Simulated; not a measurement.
# C: two normal modes frozen in

A grid of calculations on C (R-3m, No. 166; 2 atoms in the cell), to see where the energy is lowest and how it rises around there.

Computed with an electronic-structure code (DFT PBE+D3(BJ), scalar-relativistic, plane waves, PAW, unless a step's input says otherwise).

39 further runs of the same task are left out: 39 set aside as unsound or not needed.

### Step 1. The structure to begin with

It takes space group R-3m (No. 166, trigonal). The conventional cell has a = 2.456 Å, b = 2.456 Å, c = 10.041 Å, α = 90.00°, β = 90.00°, γ = 120.00°. C (site symmetry 3m) is surrounded by 3 C at 1.42 Å.

Coordinates:

```xyz
2
Lattice="1.2280 0.7090 3.3470 -1.2280 0.7090 3.3470 0.0000 -1.4180 3.3470" Properties=species:S:1:pos:R:3 pbc="T T T"
C     0.0000    0.0000    1.6467
C     0.0000    0.0000    8.3943
```

Source of the structure: the Crystallography Open Database.

### Step 2. A first look at the start

Input file input.yaml:

```yaml
crystal:
  lattice:
    - [1.2280263465, 0.7090013417, 3.3470108394]
    - [-1.2280263465, 0.7090013417, 3.3470108394]
    - [0.0, -1.4180026834, 3.3470108394]
  atoms:
    - { symbol: C, position: [0.164, 0.164, 0.164] }
    - { symbol: C, position: [0.836, 0.836, 0.836] }
basis:
  ecutwfc: 520.0
kpoints:
  mp_grid: { grid: [9, 9, 9] }
hamiltonian:
  xc: pbe
  pseudopotentials: { kind: paw, paw: { folder: soft_1 } }
  dispersion: d3bj
scf:
  occupations: { method: gaussian, width: 0.1 }
output:
  forces: true
  stress: true
  eigenvalues: true
```

On the command line:

```console
$ dft run input.yaml --threads 1 --pin off --max-ram 2048MiB --backend cpu --events-out ev --progress --plain --runs-dir out
```

Output, shortened:

```text
Warning: RAYON_NUM_THREADS=1 ignored (pool sized by the plan → 1); use --threads N
[...]
Pseudopotentials: kind: paw
Pseudopotential: C, paw, valence charge 4, recommended cutoff 420 eV (normal), <dir>
Functional definition: PBE
[...]
Crystal: 2 atoms, lattice volume = 17.485 Å³
Basis set: ecut = 520 eV, 481 PW (Γ), FFT grids on a1−a3, a2−a3, a3, exchange–correlation on 40×40×60 points (8 copies of the dense FFT grid, shifted against one another)
Bands: 8, of which v1, the nominal top of the filled ones, is band 4 counted from 1 (3 counted from 0)
Symmetry: 12 space group operations
Space group: R-3m (ITA 166), of the structure as read, at distance tolerance 2.6e-5 Å
k-points: 85 of 729
[...]
SCF iter   6: F=-502.145307 eV  HF=-502.145307 eV  |F-HF|=4.17e-10  |Δ(HF+E_count)|=   8.12e-7  Δρ=2.21e-6  dr2=3.98e-10  ethr=1.25e-9  ⟨swp⟩=6.6  Hψ=3748  notcnv=0
[...]
SCF converged after 6 iterations
Free energy (F): -502.145307 eV
[...]
E sigma→0 (E₀):  -502.145307 eV
Fermi energy:    7.108299 eV
[...]
--- Forces (eV/Å), atoms counted from 1 ---
  atom   1  C      0.00000000    -0.00000000     0.84289995
  atom   2  C      0.00000000     0.00000000    -0.84289995
[...]
--- Stress (GPa, compression-positive) ---
        5.018359       0.000000       0.000000
        0.000000       5.018359       0.000000
       -0.000000       0.000000      -0.806252
  P = ⅓ Tr σ = 3.0768 GPa (30.768 kbar)
--- Band table (eV; the first three rows and the last of 85) ---
  k-point 0: bands = ["-12.6323", "0.5027", "4.1386", "4.1386", "11.3037", "15.5662", "15.5662", "18.6122"]
[...]
```

It took 0.52 s on 1 thread of AMD EPYC 9R45 (Zen 5), shared host; peak memory 0.33 GiB.

The probe gives pressure 3.1 GPa, largest force 0.84 eV/Å, gap on this mesh 0.75 eV. Stress or forces are large, so a loose relaxation on a coarse mesh comes first.

### Step 3. A loose first relaxation

Changes to input.yaml since step 2:

```diff
@@ -22 +22,6 @@
   eigenvalues: true
+relax:
+  adjacent_minimum: "off"
+  f_tol: 0.05
+  max_steps: 80
+  cell: { stress_tol: 0.5 }
```

On the command line:

```console
$ dft run input.yaml --threads 1 --pin off --max-ram 2048MiB --backend cpu --events-out ev --progress --plain --runs-dir out
```

Output:

```text
Warning: RAYON_NUM_THREADS=1 ignored (pool sized by the plan → 1); use --threads N
basis.fft_grid_basis auto: the FFT boxes are laid along the combinations [[1, 0, -1], [0, 1, -1], [0, 0, 1]] of the cell's own vectors, 2.456, 2.456 and 3.635 Å long. The dense box has 20×20×30 points. Along the cell's own vectors, as sized, it would have 30×30×30, 2.25 times as many. Of the 12 symmetry operations that the crystal satisfies within crystal.symmetry.tolerance (time reversal apart; of a slab, those that keep its plane) the dense box along the cell's own vectors carries 12, and the one as laid loses 8 of those. basis.fft_grid_basis: typed keeps the cell's own vectors: state it where this run's energies or levels are differenced outside the engine with another run's, or held beside a run that keeps those vectors.
Engine: dft, x86_64-unknown-linux-gnu
[... 3 set-up lines as earlier in the session ...]
  parameter kappa = 0.804
  parameter beta = 0.06672455060314922
  exchange = pbe_x(kappa = kappa, mu = beta*pi^2/3)
  correlation = pbe_c(beta = beta)
Crystal: 2 atoms, lattice volume = 17.485 Å³
Basis set: ecut = 520 eV, 481 PW (Γ), FFT grids on a1−a3, a2−a3, a3, exchange–correlation on 40×40×60 points (8 copies of the dense FFT grid, shifted against one another)
Bands: 8, of which v1, the nominal top of the filled ones, is band 4 counted from 1 (3 counted from 0)
[... 2 set-up lines as earlier in the session ...]
k-points: 85 of 729
Non-local potential: C, projectors of the file, l = 0: 2, l = 1: 2, l = 2: 1
PAW form: soft (Blöchl's): semilocal exchange-correlation on the pseudo side does not see the compensation charge
PAW one-centre angular grid: C, 110 points (default); XC on 64 Gauss nodes
Initial density: superposition of atomic densities (chi_scale 0.1, normalization cell)
Initial wavefunctions: pseudopotential atomic-orbital guess
Functional: x = pbe(κ = 0.804, μ = 0.2195149727645171), c = pbe(β = 0.06672455060314922)
SCF iter   1: F=—  HF=-503.243929 eV  |F-HF|=—  |Δ(HF+E_count)|=         —  Δρ=1.30e-1  dr2=2.58e0  ethr=3.10e-3  ⟨swp⟩=4.1  Hψ=4503  notcnv=0
preconditioner: auto → none  [insulator: Δε(μ)=0.582 eV  Ē_g=19.298 eV  σ=0.100 eV  W_gap=1.00  n_scr=2 (ndim 8)  ℏωp=25.1 eV  f_vac=0.000  D(μ)=0.00/eV (n_scr^D=0)  ε∞_Penn≈2.7]
SCF iter   2: F=—  HF=-502.303467 eV  |F-HF|=—  |Δ(HF+E_count)|=   9.40e-1  Δρ=5.49e-2  dr2=4.32e-1  ethr=3.10e-3  ⟨swp⟩=2.5  Hψ=2006  notcnv=0
SCF iter   3: F=—  HF=-502.144157 eV  |F-HF|=—  |Δ(HF+E_count)|=   1.59e-1  Δρ=4.38e-3  dr2=1.25e-3  ethr=3.10e-3  ⟨swp⟩=2.5  Hψ=1631  notcnv=0
SCF iter   4: F=—  HF=-502.145296 eV  |F-HF|=—  |Δ(HF+E_count)|=   1.14e-3  Δρ=3.07e-4  dr2=2.46e-5  ethr=1.56e-5  ⟨swp⟩=2.4  Hψ=1530  notcnv=0
SCF iter   5: F=—  HF=-502.145306 eV  |F-HF|=—  |Δ(HF+E_count)|=   1.08e-5  Δρ=7.18e-5  dr2=5.92e-7  ethr=3.07e-7  ⟨swp⟩=2.8  Hψ=1026  notcnv=0
SCF iter   6: F=-502.145307 eV  HF=-502.145307 eV  |F-HF|=4.17e-10  |Δ(HF+E_count)|=   8.12e-7  Δρ=2.21e-6  dr2=3.98e-10  ethr=1.25e-9  ⟨swp⟩=6.6  Hψ=3748  notcnv=0
SCF 1 converged in 6 iterations: F = -502.145307 eV  dr2 = 3.98e-10
relax step   1: F+E_penalty+E_count = -502.14530725 eV  Δ(F+E_penalty+E_count) = +0.000e0 eV  max|allowed force component| = 8.429e-1 eV/Å  Δτ_max = 0.0000 Å  P = +3.077 GPa  Ω = 17.485 Å³  (6 SCF iters, dr2 threshold 1.00e-7 eV, accepted)
Crystal: 2 atoms, lattice volume = 17.514 Å³
Initial density: handed on by an earlier stage of this run
Initial wavefunctions: those handed on with the density
iter 1 solved again at ethr=2.69e-5 eV; its pass at ethr=3.10e-3 eV (dr2=2.15e-3 eV) is discarded
SCF iter   1: F=—  HF=-502.168293 eV  |F-HF|=—  |Δ(HF+E_count)|=         —  Δρ=5.86e-3  dr2=2.29e-3  ethr=2.69e-5  ⟨swp⟩=1.9  Hψ=6354  notcnv=0
preconditioner: auto → none  [insulator: Δε(μ)=0.672 eV  Ē_g=18.415 eV  σ=0.100 eV  W_gap=1.00  n_scr=2 (ndim 8)  ℏωp=25.1 eV  f_vac=0.000  D(μ)=0.00/eV (n_scr^D=0)  ε∞_Penn≈2.9]
SCF iter   2: F=—  HF=-502.167882 eV  |F-HF|=—  |Δ(HF+E_count)|=   4.11e-4  Δρ=2.36e-3  dr2=3.16e-4  ethr=2.69e-5  ⟨swp⟩=1.3  Hψ=704  notcnv=0
SCF iter   3: F=—  HF=-502.167897 eV  |F-HF|=—  |Δ(HF+E_count)|=   1.50e-5  Δρ=2.64e-4  dr2=3.10e-6  ethr=3.95e-6  ⟨swp⟩=1.9  Hψ=861  notcnv=0
SCF iter   4: F=—  HF=-502.167906 eV  |F-HF|=—  |Δ(HF+E_count)|=   9.71e-6  Δρ=1.39e-5  dr2=1.73e-8  ethr=3.88e-8  ⟨swp⟩=2.4  Hψ=951  notcnv=0
iter 5 did not close the SCF: its close was put off for the readings that it lacked (scf_convergence_deferred on its scf_iter line)
SCF iter   5: F=-502.167906 eV  HF=-502.167906 eV  |F-HF|=9.93e-11  |Δ(HF+E_count)|=   2.94e-9  Δρ=1.32e-6  dr2=8.86e-11  ethr=2.16e-10  ⟨swp⟩=2.3  Hψ=909  notcnv=0
SCF iter   6: F=-502.167906 eV  HF=-502.167906 eV  |F-HF|=1.48e-12  |Δ(HF+E_count)|=  1.31e-10  Δρ=1.39e-7  dr2=1.55e-12  ethr=1.11e-12  ⟨swp⟩=1.0  Hψ=2052  notcnv=0
SCF 2 converged in 6 iterations: F = -502.167906 eV  dr2 = 1.55e-12
relax step   2: F+E_penalty+E_count = -502.16790642 eV  Δ(F+E_penalty+E_count) = -2.260e-2 eV  max|allowed force component| = 1.880e-1 eV/Å  Δτ_max = 0.0312 Å  P = -0.242 GPa  Ω = 17.514 Å³  energy of the carried Pulay correction = -1.438e-6 eV  (6 SCF iters, dr2 threshold 2.00e-7 eV, accepted)
Crystal: 2 atoms, lattice volume = 17.494 Å³
iter 1 solved again at ethr=1.14e-6 eV; its pass at ethr=3.10e-3 eV (dr2=9.08e-5 eV) is discarded
SCF iter   1: F=—  HF=-502.168996 eV  |F-HF|=—  |Δ(HF+E_count)|=         —  Δρ=1.05e-3  dr2=7.78e-5  ethr=1.14e-6  ⟨swp⟩=2.0  Hψ=5886  notcnv=0
preconditioner: auto → none  [insulator: Δε(μ)=0.690 eV  Ē_g=18.441 eV  σ=0.100 eV  W_gap=1.00  n_scr=2 (ndim 8)  ℏωp=25.1 eV  f_vac=0.000  D(μ)=0.00/eV (n_scr^D=0)  ε∞_Penn≈2.9]
SCF iter   2: F=—  HF=-502.168986 eV  |F-HF|=—  |Δ(HF+E_count)|=   9.73e-6  Δρ=4.16e-4  dr2=1.07e-5  ethr=9.72e-7  ⟨swp⟩=1.3  Hψ=709  notcnv=0
iter 3 did not close the SCF: its close was put off for the readings that it lacked (scf_convergence_deferred on its scf_iter line)
SCF iter   3: F=-502.168986 eV  HF=-502.168986 eV  |F-HF|=1.29e-7  |Δ(HF+E_count)|=   8.47e-8  Δρ=4.68e-5  dr2=1.03e-7  ethr=1.34e-7  ⟨swp⟩=2.4  Hψ=964  notcnv=0
iter 4 did not close the SCF: its close was put off for the readings that it lacked (scf_convergence_deferred on its scf_iter line)
SCF iter   4: F=-502.168986 eV  HF=-502.168986 eV  |F-HF|=3.76e-10  |Δ(HF+E_count)|=   1.29e-7  Δρ=2.98e-6  dr2=1.03e-9  ethr=1.29e-9  ⟨swp⟩=2.2  Hψ=860  notcnv=0
iter 5 did not close the SCF: its close was put off for the readings that it lacked (scf_convergence_deferred on its scf_iter line)
SCF iter   5: F=-502.168986 eV  HF=-502.168986 eV  |F-HF|=1.99e-12  |Δ(HF+E_count)|=  1.63e-10  Δρ=5.68e-7  dr2=2.78e-11  ethr=1.29e-11  ⟨swp⟩=2.4  Hψ=981  notcnv=0
SCF iter   6: F=-502.168986 eV  HF=-502.168986 eV  |F-HF|=5.68e-14  |Δ(HF+E_count)|=  6.65e-12  Δρ=5.29e-8  dr2=3.27e-13  ethr=1.00e-12  ⟨swp⟩=1.0  Hψ=1820  notcnv=0
SCF 3 converged in 6 iterations: F = -502.168986 eV  dr2 = 3.27e-13
relax step   3: F+E_penalty+E_count = -502.16898634 eV  Δ(F+E_penalty+E_count) = -1.080e-3 eV  max|allowed force component| = 2.510e-3 eV/Å  Δτ_max = 0.0057 Å  P = +0.074 GPa  Ω = 17.494 Å³  energy of the carried Pulay correction = -4.305e-7 eV  (6 SCF iters, dr2 threshold 2.00e-7 eV, accepted)
Basis set: ecut = 520 eV, 481 PW (Γ), FFT grids on a1−a3, a2−a3, a3, exchange–correlation on 40×40×54 points (8 copies of the dense FFT grid, shifted against one another)
Initial wavefunctions: pseudopotential atomic-orbital guess (no wavefunctions were taken with the density)
iter 1 solved again at ethr=7.14e-8 eV; its pass at ethr=3.10e-3 eV (dr2=5.71e-6 eV) is discarded
SCF iter   1: F=—  HF=-502.168981 eV  |F-HF|=—  |Δ(HF+E_count)|=         —  Δρ=6.49e-6  dr2=5.67e-10  ethr=7.14e-8  ⟨swp⟩=3.4  Hψ=6566  notcnv=0
eigensolver tolerance schedule: the retry pair's looser diagonalisation over-reported the residual by 10070.46 of it (diagonalisation noise at 0.30 of the residual, at the tolerance the schedule requests for it); recorded, not acted on — ethr = c·dr2/N_el stays at c = 1.0e-1
preconditioner: auto → none  [insulator: Δε(μ)=0.691 eV  Ē_g=18.439 eV  σ=0.100 eV  W_gap=1.00  n_scr=2 (ndim 8)  ℏωp=25.1 eV  f_vac=0.000  D(μ)=0.00/eV (n_scr^D=0)  ε∞_Penn≈2.9]
SCF iter   2: F=—  HF=-502.168989 eV  |F-HF|=—  |Δ(HF+E_count)|=   8.30e-6  Δρ=3.21e-6  dr2=1.39e-10  ethr=7.08e-12  ⟨swp⟩=3.1  Hψ=1207  notcnv=0
iter 3 did not close the SCF: its close was put off for the readings that it lacked (scf_convergence_deferred on its scf_iter line)
SCF iter   3: F=-502.168989 eV  HF=-502.168989 eV  |F-HF|=2.36e-11  |Δ(HF+E_count)|=   3.01e-9  Δρ=3.72e-7  dr2=6.36e-12  ethr=1.74e-12  ⟨swp⟩=2.7  Hψ=1024  notcnv=0
iter 4 did not close the SCF: its close was put off for the readings that it lacked (scf_convergence_deferred on its scf_iter line)
SCF iter   4: F=-502.168989 eV  HF=-502.168989 eV  |F-HF|=1.02e-12  |Δ(HF+E_count)|=  2.39e-11  Δρ=1.07e-7  dr2=9.72e-13  ethr=1.00e-12  ⟨swp⟩=1.0  Hψ=680  notcnv=0
iter 5 did not close the SCF: its close was put off for the readings that it lacked (scf_convergence_deferred on its scf_iter line)
SCF iter   5: F=-502.168989 eV  HF=-502.168989 eV  |F-HF|=2.27e-13  |Δ(HF+E_count)|=  1.02e-12  Δρ=3.14e-8  dr2=5.88e-14  ethr=1.00e-12  ⟨swp⟩=1.0  Hψ=680  notcnv=0
iter 6 did not close the SCF: its close was put off for the readings that it lacked (scf_convergence_deferred on its scf_iter line)
SCF iter   6: F=-502.168989 eV  HF=-502.168989 eV  |F-HF|=0.00e0  |Δ(HF+E_count)|=  2.27e-13  Δρ=6.40e-9  dr2=2.97e-15  ethr=1.00e-12  ⟨swp⟩=1.0  Hψ=680  notcnv=0
SCF iter   7: F=-502.168989 eV  HF=-502.168989 eV  |F-HF|=1.14e-13  |Δ(HF+E_count)|=  1.14e-13  Δρ=1.00e-9  dr2=4.43e-17  ethr=1.00e-12  ⟨swp⟩=1.1  Hψ=1712  notcnv=0
SCF 4 converged in 7 iterations: F = -502.168989 eV  dr2 = 4.43e-17
relax step   4: F+E_penalty+E_count = -502.16898930 eV  Δ(F+E_penalty+E_count) = -2.964e-6 eV  max|allowed force component| = 2.508e-3 eV/Å  Δτ_max = 0.0000 Å  P = +0.073 GPa  Ω = 17.494 Å³  stress off target by 9.16e-2 GPa  SCF on the basis re-selected at this cell (its energy is not comparable with the rows above)  (7 SCF iters)
basis re-selected at this cell: Δ(F+E_penalty+E_count) = -2.964e-6 eV, ΔP = -0.000 GPa vs the last step (what re-selecting the basis moved, of the pressure what is left beyond the Pulay correction that the steps carried, after the strain that the cell walked since its last selection, with what the two solves' SCF thresholds leave and, on support functions, any second-order correction that the steps lacked; it is no measure of the basis error at this ecutwfc). The dense FFT grid was sized anew with the basis: this SCF ran on 20×20×27 points, the steps before it on 20×20×30, so part of this shift can come from that change (see relax.cell in the input reference). This SCF's stress stands 9.16e-2 GPa from its target on what of the cell is left free (relax.cell.stress_tol is 5.00e-1 GPa) and its largest allowed force component is 2.51e-3 eV/Å (relax.f_tol is 5.00e-2 eV/Å): within both
SCF converged after 7 iterations
Free energy (F): -502.168989 eV
Harris-Foulkes:  -502.168989 eV  (|F-HF|=1.14e-13)
Internal energy: -502.168989 eV  (E = F + TS)
E sigma→0 (E₀):  -502.168989 eV
Entropy (-TS):   -0.000000 eV (-0.000 meV/atom)
Fermi energy:    7.104856 eV
--- Per-component energies (eV) ---
  E_band       = -16.189135
  E_kinetic    = 177.097862
  E_local      = -288.335951  (includes V_loc(G=0)·N_el)
  E_nonlocal   = 46.943617
  E_hartree    = 89.763209
  E_xc         = -93.956138
  E_vxc        = -115.716694  (∫ρ·V_xc dr)
  E_paw        = -200.217433  (= ΣΔE_a)
  E_vpaw       = -15.704387  (= ΣTr[D̂ρ^β])
  E_aug_tail   = 0.000001  (compensation charges beyond the density's cutoff)
  E_ewald      = -233.147979
  E_disp       = -0.316176  (pairwise vdW)
  E_smearing   = -0.000000  (= −TS)
  E_closure    = 0.000000  (closes the sum)
  Σ components = -502.168989   (vs F -502.168989, Δ=0.00e0)
--- Forces (eV/Å), atoms counted from 1 ---
  atom   1  C      0.00000000     0.00000000    -0.00250836
  atom   2  C     -0.00000000    -0.00000000     0.00250836
  max |Σ_I F_I| component: 1.85e-17 eV/Å
--- Stress (GPa, compression-positive) ---
        0.091563       0.000000      -0.000000
        0.000000       0.091563       0.000000
       -0.000000       0.000000       0.036274
  P = ⅓ Tr σ = 0.0731 GPa (0.731 kbar)
--- Band table (eV; the first three rows and the last of 85) ---
  k-point 0: bands = ["-12.5652", "0.6021", "4.1042", "4.1042", "11.4703", "15.4981", "15.4981", "18.4231"]
  k-point 1: bands = ["-12.2670", "0.9016", "2.9878", "3.5348", "11.8934", "15.6000", "16.6939", "17.4305"]
  k-point 2: bands = ["-11.3791", "0.4294", "1.7884", "2.3840", "13.1377", "14.9776", "15.4718", "19.6550"]
  k-point 84: bands = ["-11.9554", "-1.0929", "2.9594", "3.5108", "15.4967", "16.6428", "17.7102", "18.1196"]
--- Relaxed structure (3 steps of the walk, 3 accepted, 1 SCFs on fresh bases) ---
  F+E_penalty+E_count = -502.16898930 eV   max|allowed force component| = 2.508e-3 eV/Å   (the final SCF, on the basis selected at the relaxed cell)
  cell:  # Å, volume = 17.4936 Å³
    - [1.232536012714747, 0.7116049987267673, 3.3242184394671592]
    - [-1.232536012714747, 0.7116049987267673, 3.3242184394671592]
    - [2.385625466605393e-35, -1.4232099974535346, 3.3242184394671592]
  atoms:
    - { symbol: C, position: [0.16654658073778447, 0.16654658073778447, 0.16654658073778447] }
    - { symbol: C, position: [0.8334534192622156, 0.8334534192622156, 0.8334534192622156] }
```

It took 2.3 s on 1 thread of AMD EPYC 9R45 (Zen 5), shared host; peak memory 0.35 GiB.

Step by step:

| step | energy from step 1 (eV/cell) | largest force component (eV/Å) | pressure (GPa) | volume (Å³) |
| --- | --- | --- | --- | --- |
| 1 | 0.0000 | 0.8429 | 3.08 | 17.48 |
| 2 | -0.0226 | 0.1880 | -0.24 | 17.51 |
| 3 | -0.0237 | 0.0025 | 0.07 | 17.49 |
| 4 | -0.0237 | 0.0025 | 0.07 | 17.49 |

Step 1 is the start. Step 4 repeats the geometry before it on a plane-wave basis chosen anew for that cell, so its energy need not be comparable with the rows above.

Lengths and angles in the start's conventional setting:

|  | before | after | change |
| --- | --- | --- | --- |
| a (Å) | 2.456 | 2.465 | +0.4 % |
| b (Å) | 2.456 | 2.465 | +0.4 % |
| c (Å) | 10.041 | 9.973 | -0.7 % |
| volume (Å³/atom) | 8.74 | 8.75 | 0.0 % |
| shortest distance (Å) | 1.419 | 1.423 | +0.3 % |
| space group (0.01 Å) | R-3m | R-3m | same |

Forces and stress were held to the start's 12 operations: a distortion of lower symmetry was not tested.

(Part 1 of 3 ends here.)
